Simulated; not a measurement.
# C3H7CdF: single points with varied inputs

How do the results and run time of C3H7CdF respond when the settings are drawn wide?

The runs use an electronic-structure code, Gaussian basis; the settings change from run to run.

## (1) The molecule

An earlier PBE0-D4 in a triple-zeta def2 set relaxation fixed the geometry. Cd takes a core potential in def2 sets; no spin-orbit term is included.

SMILES `C[CH](C)[Cd][F]`, 12 atoms, charge 0, spin multiplicity 1.

Atoms are counted from 1 here; the program's logs count them from 0.

Bond lengths: C1–C2 1.522 Å, C1–H6 1.092 Å, C1–H7 1.094 Å, C1–H8 1.098 Å, C2–C3 1.522 Å, C2–Cd4 2.113 Å, C2–H9 1.095 Å, C3–H10 1.092 Å, C3–H11 1.094 Å, C3–H12 1.098 Å, Cd4–F5 1.953 Å. Angles: C2–C1–H6 112.6°, C2–C1–H7 112.0°, C2–C1–H8 110.1°, H6–C1–H7 107.6°, H6–C1–H8 107.4°, H7–C1–H8 106.8°, C1–C2–C3 111.7°, C1–C2–Cd4 111.7°, C1–C2–H9 108.8°, C3–C2–Cd4 111.7°, C3–C2–H9 108.8°, Cd4–C2–H9 103.9°, C2–C3–H10 112.6°, C2–C3–H11 112.0°, C2–C3–H12 110.1°, H10–C3–H11 107.6°, H10–C3–H12 107.4°, H11–C3–H12 106.8° and more.

## (2) r2SCANh/def2-TZVPP

Options: multiplicity 3, atoms shaken by 0.03 Å, D3(BJ) with three-body dispersion.

Contents of in.yaml:

```yaml
crystal:
  periodic: [false, false, false]
  atoms:
    - {symbol: C, position_ang: [-1.201401, -0.528680, 0.540098]}
    - {symbol: C, position_ang: [0.108437, 0.240993, 0.316239]}
    - {symbol: C, position_ang: [1.294312, -0.608623, 0.054571]}
    - {symbol: Cd, position_ang: [-0.166254, 1.756526, -1.219715]}
    - {symbol: F, position_ang: [-0.421826, 3.065177, -2.525417]}
    - {symbol: H, position_ang: [-2.034926, 0.143301, 0.789635]}
    - {symbol: H, position_ang: [-1.471037, -1.145633, -0.356389]}
    - {symbol: H, position_ang: [-1.074588, -1.273592, 1.329497]}
    - {symbol: H, position_ang: [0.278374, 0.943869, 1.162022]}
    - {symbol: H, position_ang: [2.205036, -0.068996, -0.035483]}
    - {symbol: H, position_ang: [1.130873, -1.206640, -0.829841]}
    - {symbol: H, position_ang: [1.380556, -1.375621, 0.911389]}
basis:
  gaussian: {orbitals: def2-TZVPP}
magnetization: {spin_polarized: true, initial_magnetization: 2}
hamiltonian: {xc: {name: r2SCANh}, dispersion: d3bjatm}
output: {forces: true}
```

Command:

```sh
> dft run in.yaml --threads 4 --pin off --events-out ev --progress --plain --max-ram 11315MiB
```

Log, cut to the lines that bear on the results:

```text
Functional definition: r2SCANh
  name "r2SCANh"
  cite "Bursch, Neugebauer, Ehlert & Grimme, J. Chem. Phys. 156, 134105 (2022) doi:10.1063/5.0086040"
  cite "Furness, Kaplan, Ning, Perdew & Sun, J. Phys. Chem. Lett. 11, 8208 (2020) doi:10.1021/acs.jpclett.0c02405"
  cite "Furness, Kaplan, Ning, Perdew & Sun, J. Phys. Chem. Lett. 11, 9248 (2020) doi:10.1021/acs.jpclett.0c03077"
  parent r2scan
[...]
1491 factors; their error is unknown
[...]
mean field -10503.52755890 eV, -385.9975182428 hartree, gradient 4.6e-5 eV, S^2 2.008112; 6 other end points of the search recorded, 0 dependent functions left out
[...]
reference -10503.52757818 eV, -385.9975189514 hartree; 28, 26 occupied and 250, 252 virtual orbitals, 1491 factors
Total energy: -10503.60105934 eV, -386.0002193344 hartree
Atom 0 at    -1.201401    -0.528680     0.540098 Å, force     0.275774     0.364623    -1.450044 eV/Å
Atom 1 at     0.108437     0.240993     0.316239 Å, force    -0.333743    -3.659499     4.765396 eV/Å
Atom 2 at     1.294312    -0.608623     0.054571 Å, force    -0.863910    -1.129061     0.759507 eV/Å
Atom 3 at    -0.166254     1.756526    -1.219715 Å, force     0.230305    -0.356715     0.211346 eV/Å
Atom 4 at    -0.421826     3.065177    -2.525417 Å, force    -0.582747     2.667703    -2.603722 eV/Å
Atom 5 at    -2.034926     0.143301     0.789635 Å, force     0.199222    -0.283794    -0.064948 eV/Å
Atom 6 at    -1.471037    -1.145633    -0.356389 Å, force     0.124528     0.613898     0.511313 eV/Å
Atom 7 at    -1.074588    -1.273592     1.329497 Å, force     0.076821     0.183478     0.236619 eV/Å
Atom 8 at     0.278374     0.943869     1.162022 Å, force    -0.106914     0.359251    -0.859115 eV/Å
Atom 9 at     2.205036    -0.068996    -0.035483 Å, force     0.844117     0.453993    -0.019055 eV/Å
Atom 10 at     1.130873    -1.206640    -0.829841 Å, force     0.094657    -0.294551    -0.445453 eV/Å
Atom 11 at     1.380556    -1.375621     0.911389 Å, force     0.041890     1.080672    -1.041845 eV/Å
Dipole moment:     0.144586    -1.050461     1.006156 e Å
```

Run time: 27 s. Hardware: 4 threads of Arm Neoverse V2, shared host; peak memory 1.1 GiB.

Largest force 6.018 eV/Å, dipole 7.02 D, ⟨S²⟩ 2.008.

## (3) BLYP/STO-3G

Options: D3(BJ) with three-body dispersion.

Contents of in.yaml:

```yaml
crystal:
  periodic: [false, false, false]
  atoms:
    - {symbol: C, position_ang: [-1.194493, -0.539695, 0.515350]}
    - {symbol: C, position_ang: [0.073069, 0.277957, 0.315828]}
    - {symbol: C, position_ang: [1.280026, -0.610951, 0.054801]}
    - {symbol: Cd, position_ang: [-0.167151, 1.734102, -1.196429]}
    - {symbol: F, position_ang: [-0.389278, 3.084199, -2.590307]}
    - {symbol: H, position_ang: [-2.059212, 0.079332, 0.765231]}
    - {symbol: H, position_ang: [-1.449939, -1.122517, -0.373954]}
    - {symbol: H, position_ang: [-1.056384, -1.255979, 1.336093]}
    - {symbol: H, position_ang: [0.258260, 0.866746, 1.219702]}
    - {symbol: H, position_ang: [2.209826, -0.043651, -0.028913]}
    - {symbol: H, position_ang: [1.166061, -1.197626, -0.860959]}
    - {symbol: H, position_ang: [1.406316, -1.327116, 0.877555]}
basis:
  gaussian: {orbitals: STO-3G}
hamiltonian: {xc: {name: BLYP}, dispersion: d3bjatm}
output: {forces: true}
```

Launched as before.

Log, cut to the lines that bear on the results:

```text
Functional definition: BLYP
  name "BLYP"
  cite "Becke, Phys. Rev. A 38, 3098 (1988) doi:10.1103/PhysRevA.38.3098"
  cite "Lee, Yang & Parr, Phys. Rev. B 37, 785 (1988) doi:10.1103/PhysRevB.37.785"
[...]
742 factors; integrals over basis functions are off by at most 5.3e-4 eV
[...]
a density is far from that of the atoms, so the factors are made again for it
766 factors; integrals over basis functions are off by at most 8.2e-5 eV
mean field -153168.27733113 eV, -5628.8303707318 hartree, gradient 1.4e-5 eV, S^2 0.000000; 0 other end points of the search recorded, 0 dependent functions left out
[...]
reference -153168.27760526 eV, -5628.8303808057 hartree; 41, 41 occupied and 13, 13 virtual orbitals, 766 factors
Total energy: -153168.81710818 eV, -5628.8502071724 hartree
Atom 0 at    -1.194493    -0.539695     0.515350 Å, force    -0.580009    -0.684524     0.315675 eV/Å
[...]
Atom 2 at     1.280026    -0.610951     0.054801 Å, force     0.615595    -0.718993     0.093043 eV/Å
Atom 3 at    -0.167151     1.734102    -1.196429 Å, force    -0.235282     1.326240    -1.454171 eV/Å
Atom 4 at    -0.389278     3.084199    -2.590307 Å, force     0.470303    -2.840649     2.946232 eV/Å
Atom 5 at    -2.059212     0.079332     0.765231 Å, force    -0.483762     0.406470     0.147789 eV/Å
Atom 6 at    -1.449939    -1.122517    -0.373954 Å, force    -0.137134    -0.324938    -0.512255 eV/Å
Atom 7 at    -1.056384    -1.255979     1.336093 Å, force    -0.053940    -0.440124     0.441905 eV/Å
Atom 8 at     0.258260     0.866746     1.219702 Å, force     0.145622     0.168376     0.756629 eV/Å
Atom 9 at     2.209826    -0.043651    -0.028913 Å, force     0.526335     0.377603    -0.040176 eV/Å
Atom 10 at     1.166061    -1.197626    -0.860959 Å, force    -0.074540    -0.326530    -0.524125 eV/Å
Atom 11 at     1.406316    -1.327116     0.877555 Å, force     0.184618    -0.446908     0.397333 eV/Å
Dipole moment:    -0.001414     0.057699    -0.016925 e Å
```

Wall time 1.4 s (4 threads of Arm Neoverse V2, shared host).

Largest force 4.361 eV/Å, dipole 0.29 D.

## (4) CAM-B3LYP/ANO-RCC-VTZP

This run has multiplicity 3.

Changes to in.yaml since step 3:

```diff
@@ -16,4 +16,4 @@
 basis:
-  gaussian: {orbitals: STO-3G}
-hamiltonian: {xc: {name: BLYP}, dispersion: d3bjatm}
-output: {forces: true}
+  gaussian: {orbitals: ANO-RCC-VTZP}
+magnetization: {spin_polarized: true, initial_magnetization: 2}
+hamiltonian: {xc: {name: CAM-B3LYP}}
```

Same command.

Log, cut to the lines that bear on the results:

```text
Functional definition: CAM-B3LYP
  name "CAM-B3LYP"
  cite "Yanai, Tew & Handy, Chem. Phys. Lett. 393, 51 (2004) doi:10.1016/j.cplett.2004.06.011"
  cite "Iikura, Tsuneda, Yanai & Hirao, J. Chem. Phys. 115, 3540 (2001) doi:10.1063/1.1383587"
  cite "Becke, Phys. Rev. A 38, 3098 (1988) doi:10.1103/PhysRevA.38.3098"
  cite "Lee, Yang & Parr, Phys. Rev. B 37, 785 (1988) doi:10.1103/PhysRevB.37.785"
  cite "Vosko, Wilk & Nusair, Can. J. Phys. 58, 1200 (1980) doi:10.1139/p80-159"
[...]
  # Exact exchange under (alpha + beta erf(omega r))/r, Becke's under what is left of 1/r.
[...]
2002 factors; their error is unknown
511 factors; integrals over basis functions are off by at most 9.3e-6 eV
[...]
mean field -158168.43726570 eV, -5812.5828590970 hartree, gradient 4.3e-5 eV, S^2 2.005053; 4 other end points of the search recorded, 0 dependent functions left out
reference -158168.43743377 eV, -5812.5828652737 hartree; 42, 40 occupied and 244, 246 virtual orbitals, 2002 factors
Total energy: -158168.43743377 eV, -5812.5828652737 hartree
Relativity: scalar
```

Wall time 42 s (4 threads of Arm Neoverse V2, shared host); peak memory 2.1 GiB.

⟨S²⟩ 2.005.

## (5) B97M-V/def2-TZVP

Options: charge -1, multiplicity 2, restricted open-shell orbitals, atoms shaken by 0.03 Å, high accuracy.

Contents of in.yaml:

```yaml
crystal:
  periodic: [false, false, false]
  atoms:
    - {symbol: C, position_ang: [-1.186877, -0.559261, 0.520181]}
    - {symbol: C, position_ang: [0.066227, 0.298461, 0.346528]}
    - {symbol: C, position_ang: [1.299208, -0.642942, 0.090274]}
    - {symbol: Cd, position_ang: [-0.229224, 1.739661, -1.203467]}
    - {symbol: F, position_ang: [-0.390033, 3.056299, -2.553394]}
    - {symbol: H, position_ang: [-2.040880, 0.122720, 0.726704]}
    - {symbol: H, position_ang: [-1.465856, -1.100176, -0.370538]}
    - {symbol: H, position_ang: [-1.085753, -1.238190, 1.329590]}
    - {symbol: H, position_ang: [0.246633, 0.869630, 1.251740]}
    - {symbol: H, position_ang: [2.250342, -0.025221, -0.052423]}
    - {symbol: H, position_ang: [1.143231, -1.198605, -0.820947]}
    - {symbol: H, position_ang: [1.376485, -1.306037, 0.907602]}
basis:
  gaussian: {orbitals: def2-TZVP}
total_charge: -1
magnetization: {spin_polarized: false, initial_magnetization: 1}
hamiltonian: {xc: {name: B97M-V}}
accuracy: high
```

The command is unchanged.

Log, cut to the lines that bear on the results:

```text
Functional definition: B97M-V
  name "B97M-V"
  cite "Mardirossian & Head-Gordon, J. Chem. Phys. 142, 074111 (2015) doi:10.1063/1.4907719"
  cite "Becke, J. Chem. Phys. 107, 8554 (1997) doi:10.1063/1.475007"
  cite "Vydrov & Van Voorhis, J. Chem. Phys. 133, 244103 (2010) doi:10.1063/1.3521275"
  # Of w^i u^j: cxij and so on, Table III.
[...]
  gx(w, u) = cx00 + cx01*u + cx02*u^2 + (cx10 + cx11*u)*w
  gss(w, u) = css00 + css02*u^2 + css10*w + (css32*w^3 + css42*w^4)*u^2
  gos(w, u) = cos00 + cos01*u + cos03*u^3 + cos10*w + cos32*w^3*u^2
[...]
      + integral(e_c_pw_mod_opposite_spin*gos(b97_w_opposite, b97_u_opposite)) + vv10(b, c)
3881 factors; integrals over basis functions are off by at most 1.7e-8 eV
[...]
mean field -10508.16421287 eV, -386.1679121336 hartree, gradient 2.5e-8 eV, S^2 0.750000; 5 other end points of the search recorded, 0 dependent functions left out
reference -10508.16422029 eV, -386.1679124063 hartree; 28, 27 occupied and 178, 179 virtual orbitals, 3881 factors
Total energy: -10508.16422029 eV, -386.1679124063 hartree
```

Run time: 2.6 min. Hardware: 4 threads of Arm Neoverse V2, shared host; peak memory 2.1 GiB.

## (6) B3LYP/x2c-TZVPPall

Options: atoms shaken by 0.15 Å, a point charge of -1.00 e beside it, D3(BJ) with three-body dispersion, the search for lower states set to full.

Contents of in.yaml:

```yaml
crystal:
  periodic: [false, false, false]
  atoms:
    - {symbol: C, position_ang: [-1.207550, -0.440536, 0.749685]}
    - {symbol: C, position_ang: [-0.068800, 0.291075, 0.519910]}
    - {symbol: C, position_ang: [1.123131, -0.662093, -0.072769]}
    - {symbol: Cd, position_ang: [-0.523042, 1.657577, -1.351895]}
    - {symbol: F, position_ang: [-0.309385, 3.303515, -2.812851]}
    - {symbol: H, position_ang: [-2.067696, 0.123715, 0.611928]}
    - {symbol: H, position_ang: [-1.462740, -1.109968, -0.316208]}
    - {symbol: H, position_ang: [-1.270220, -1.265247, 1.366123]}
    - {symbol: H, position_ang: [0.392587, 0.752242, 1.058799]}
    - {symbol: H, position_ang: [2.189064, -0.171963, 0.082389]}
    - {symbol: H, position_ang: [1.246928, -1.163790, -1.064650]}
    - {symbol: H, position_ang: [1.369460, -1.160726, 0.863725]}
basis:
  gaussian: {orbitals: x2c-TZVPPall, point_charges: [{charge: -1.00, position_ang: [6.042, 0.343, -0.014]}]}
hamiltonian: {xc: {name: B3LYP}, dispersion: d3bjatm}
scf: {lower_state_search: full}
output: {forces: true}
```

Launched as before.

Log, cut to the lines that bear on the results:

```text
Functional definition: B3LYP
  name "B3LYP"
  cite "Stephens, Devlin, Chabalowski & Frisch, J. Phys. Chem. 98, 11623 (1994) doi:10.1021/j100096a001"
  cite "Becke, Phys. Rev. A 38, 3098 (1988) doi:10.1103/PhysRevA.38.3098"
  cite "Lee, Yang & Parr, Phys. Rev. B 37, 785 (1988) doi:10.1103/PhysRevB.37.785"
  cite "Vosko, Wilk & Nusair, Can. J. Phys. 58, 1200 (1980) doi:10.1139/p80-159"
[...]
1795 factors; their error is unknown
[...]
mean field -158168.07786936 eV, -5812.5696515251 hartree, gradient 1.3e-5 eV, S^2 0.000000; 3 other end points of the search recorded, 0 dependent functions left out
[...]
reference -158168.07815729 eV, -5812.5696621063 hartree; 41, 41 occupied and 260, 260 virtual orbitals, 1795 factors
Total energy: -158168.51441229 eV, -5812.5856941820 hartree
Relativity: scalar
[...]
Atom 2 at     1.123131    -0.662093    -0.072769 Å, force     2.845641     2.331213     1.840471 eV/Å
Atom 3 at    -0.523042     1.657577    -1.351895 Å, force     1.027007     1.453433    -0.145800 eV/Å
Atom 4 at    -0.309385     3.303515    -2.812851 Å, force    -0.432356    -1.594898     1.203701 eV/Å
Atom 5 at    -2.067696     0.123715     0.611928 Å, force    -1.983412     0.922529     1.269892 eV/Å
Atom 6 at    -1.462740    -1.109968    -0.316208 Å, force     0.930566     1.399985     2.342534 eV/Å
Atom 7 at    -1.270220    -1.265247     1.366123 Å, force     0.133725    -1.224164     2.343689 eV/Å
Atom 8 at     0.392587     0.752242     1.058799 Å, force     8.150082     9.691028    11.396891 eV/Å
Atom 9 at     2.189064    -0.171963     0.082389 Å, force    -1.920966     0.295922    -1.136915 eV/Å
Atom 10 at     1.246928    -1.163790    -1.064650 Å, force    -1.055058     0.111065     1.182350 eV/Å
Atom 11 at     1.369460    -1.160726     0.863725 Å, force    -0.623186    -1.929720    -0.324740 eV/Å
Dipole moment:     0.188886    -0.962245     0.806443 e Å
```

Wall time 17 s (4 threads of Arm Neoverse V2, shared host); peak memory 1.2 GiB.

Largest force 17.430 eV/Å, dipole 6.10 D.

## (7) B2GP-PLYP/def2-TZVP

Set apart from the defaults: density fitting with def2-universal-jkfit, relativity set to none.

Contents of in.yaml:

```yaml
crystal:
  periodic: [false, false, false]
  atoms:
    - {symbol: C, position_ang: [-1.194493, -0.539695, 0.515350]}
    - {symbol: C, position_ang: [0.073069, 0.277957, 0.315828]}
    - {symbol: C, position_ang: [1.280026, -0.610951, 0.054801]}
    - {symbol: Cd, position_ang: [-0.167151, 1.734102, -1.196429]}
    - {symbol: F, position_ang: [-0.389278, 3.084199, -2.590307]}
    - {symbol: H, position_ang: [-2.059212, 0.079332, 0.765231]}
    - {symbol: H, position_ang: [-1.449939, -1.122517, -0.373954]}
    - {symbol: H, position_ang: [-1.056384, -1.255979, 1.336093]}
    - {symbol: H, position_ang: [0.258260, 0.866746, 1.219702]}
    - {symbol: H, position_ang: [2.209826, -0.043651, -0.028913]}
    - {symbol: H, position_ang: [1.166061, -1.197626, -0.860959]}
    - {symbol: H, position_ang: [1.406316, -1.327116, 0.877555]}
basis:
  gaussian: {orbitals: def2-TZVP, fitting: {mean_field: def2-universal-jkfit}}
hamiltonian: {xc: {name: B2GP-PLYP}, pseudopotentials: {relativity: none}}
output: {forces: true}
```

Same command.

Log:

```text
Functional definition: B2GP-PLYP
  name "B2GP-PLYP"
  cite "Karton, Tarnopolsky, Lamère, Schatz & Martin, J. Phys. Chem. A 112, 12868 (2008) doi:10.1021/jp801805p"
  cite "Becke, Phys. Rev. A 38, 3098 (1988) doi:10.1103/PhysRevA.38.3098"
  cite "Lee, Yang & Parr, Phys. Rev. B 37, 785 (1988) doi:10.1103/PhysRevB.37.785"
  parameter a = 0.65
  parameter c = 0.36
  exchange = (1 - a)*b88_x + a*exact_x
  correlation = (1 - c)*lyp_c + c*(mp2_os + mp2_ss)
683 factors; integrals over basis functions are off by at most 1.6e0 eV
mean field evaluation 1: about -10477.5958 eV, gradient 6.1e1 eV
mean field evaluation 2: about -10477.5954 eV, gradient 6.1e1 eV
mean field evaluation 4: about -10485.0341 eV, gradient 6.4e0 eV
mean field evaluation 8: about -10485.1081 eV, gradient 3.6e-2 eV
mean field evaluation 16: about -10485.1082 eV, gradient 1.8e-5 eV
mean field -10485.10815393 eV, -385.3206175953 hartree, gradient 3.9e-6 eV, S^2 0.000000; 0 other end points of the search recorded, 0 dependent functions left out
4 core orbitals not correlated: weight in the atoms' cores, before any rotation towards them, 1.000 or more for the frozen orbitals, at most 0.000 for the correlated occupied ones
reference -10485.10829480 eV, -385.3206227721 hartree; 23, 23 occupied and 179, 179 virtual orbitals, 683 factors
second order -39.69428744 eV of doubles, -0.00000000 eV of singles
the calculation of the forces begins
Total energy: -10499.39823827 eV, -385.8457685089 hartree
Atom 0 at    -1.194493    -0.539695     0.515350 Å, force    -0.171120    -0.150860     0.056766 eV/Å
Atom 1 at     0.073069     0.277957     0.315828 Å, force     0.007578     0.259209     0.001136 eV/Å
Atom 2 at     1.280026    -0.610951     0.054801 Å, force     0.171305    -0.160599    -0.007115 eV/Å
Atom 3 at    -0.167151     1.734102    -1.196429 Å, force     0.009402    -0.054481     0.058529 eV/Å
Atom 4 at    -0.389278     3.084199    -2.590307 Å, force    -0.002415     0.017844    -0.017129 eV/Å
Atom 5 at    -2.059212     0.079332     0.765231 Å, force     0.087633    -0.062087    -0.026975 eV/Å
Atom 6 at    -1.449939    -1.122517    -0.373954 Å, force     0.026948     0.065480     0.086317 eV/Å
Atom 7 at    -1.056384    -1.255979     1.336093 Å, force    -0.015433     0.075468    -0.083340 eV/Å
Atom 8 at     0.258260     0.866746     1.219702 Å, force    -0.017165    -0.074920    -0.080366 eV/Å
Atom 9 at     2.209826    -0.043651    -0.028913 Å, force    -0.094878    -0.056602     0.006763 eV/Å
Atom 10 at     1.166061    -1.197626    -0.860959 Å, force     0.009412     0.066033     0.089538 eV/Å
Atom 11 at     1.406316    -1.327116     0.877555 Å, force    -0.011267     0.075516    -0.084123 eV/Å
Dipole moment:     0.091048    -0.540895     0.569527 e Å
```

It took 8.5 s on 4 threads of Arm Neoverse V2, shared host; peak memory 0.58 GiB.

Largest force 0.259 eV/Å, dipole 3.80 D.

## (8) BLYP/ANO-RCC-VTZP

Changes to in.yaml since step 7:

```diff
@@ -16,4 +16,4 @@
 basis:
-  gaussian: {orbitals: def2-TZVP, fitting: {mean_field: def2-universal-jkfit}}
-hamiltonian: {xc: {name: B2GP-PLYP}, pseudopotentials: {relativity: none}}
+  gaussian: {orbitals: ANO-RCC-VTZP}
+hamiltonian: {xc: {name: BLYP}}
 output: {forces: true}
```

The command is unchanged.

Log, cut to the lines that bear on the results:

```text
Functional definition: BLYP
  name "BLYP"
  cite "Becke, Phys. Rev. A 38, 3098 (1988) doi:10.1103/PhysRevA.38.3098"
  cite "Lee, Yang & Parr, Phys. Rev. B 37, 785 (1988) doi:10.1103/PhysRevB.37.785"
[...]
1860 factors; their error is unknown
[...]
mean field -158170.54482677 eV, -5812.6603105378 hartree, gradient 1.6e-5 eV, S^2 0.000000; 0 other end points of the search recorded, 0 dependent functions left out
[...]
reference -158170.54528037 eV, -5812.6603272074 hartree; 41, 41 occupied and 245, 245 virtual orbitals, 1860 factors
Total energy: -158170.54528037 eV, -5812.6603272074 hartree
Relativity: scalar
Atom 0 at    -1.194493    -0.539695     0.515350 Å, force    -0.326139    -0.128637     0.016060 eV/Å
Atom 1 at     0.073069     0.277957     0.315828 Å, force     0.063521     0.029973     0.336329 eV/Å
Atom 2 at     1.280026    -0.610951     0.054801 Å, force     0.302306    -0.146547    -0.101044 eV/Å
Atom 3 at    -0.167151     1.734102    -1.196429 Å, force     0.010693    -0.020619     0.058814 eV/Å
Atom 4 at    -0.389278     3.084199    -2.590307 Å, force    -0.068986     0.419355    -0.434469 eV/Å
Atom 5 at    -2.059212     0.079332     0.765231 Å, force    -0.123839     0.058488     0.038063 eV/Å
Atom 6 at    -1.449939    -1.122517    -0.373954 Å, force    -0.051731    -0.083526    -0.099263 eV/Å
Atom 7 at    -1.056384    -1.255979     1.336093 Å, force     0.009119    -0.095044     0.116046 eV/Å
Atom 8 at     0.258260     0.866746     1.219702 Å, force     0.017091     0.095856     0.077142 eV/Å
Atom 9 at     2.209826    -0.043651    -0.028913 Å, force     0.132226     0.051335    -0.009733 eV/Å
Atom 10 at     1.166061    -1.197626    -0.860959 Å, force     0.007744    -0.085147    -0.110415 eV/Å
Atom 11 at     1.406316    -1.327116     0.877555 Å, force     0.027993    -0.095486     0.112470 eV/Å
Dipole moment:     0.095146    -0.578387     0.597460 e Å
```

Wall time 12 s (4 threads of Arm Neoverse V2, shared host); peak memory 0.7 GiB.

Largest force 0.608 eV/Å, dipole 4.02 D.

(Continued in part 2 of 2.)
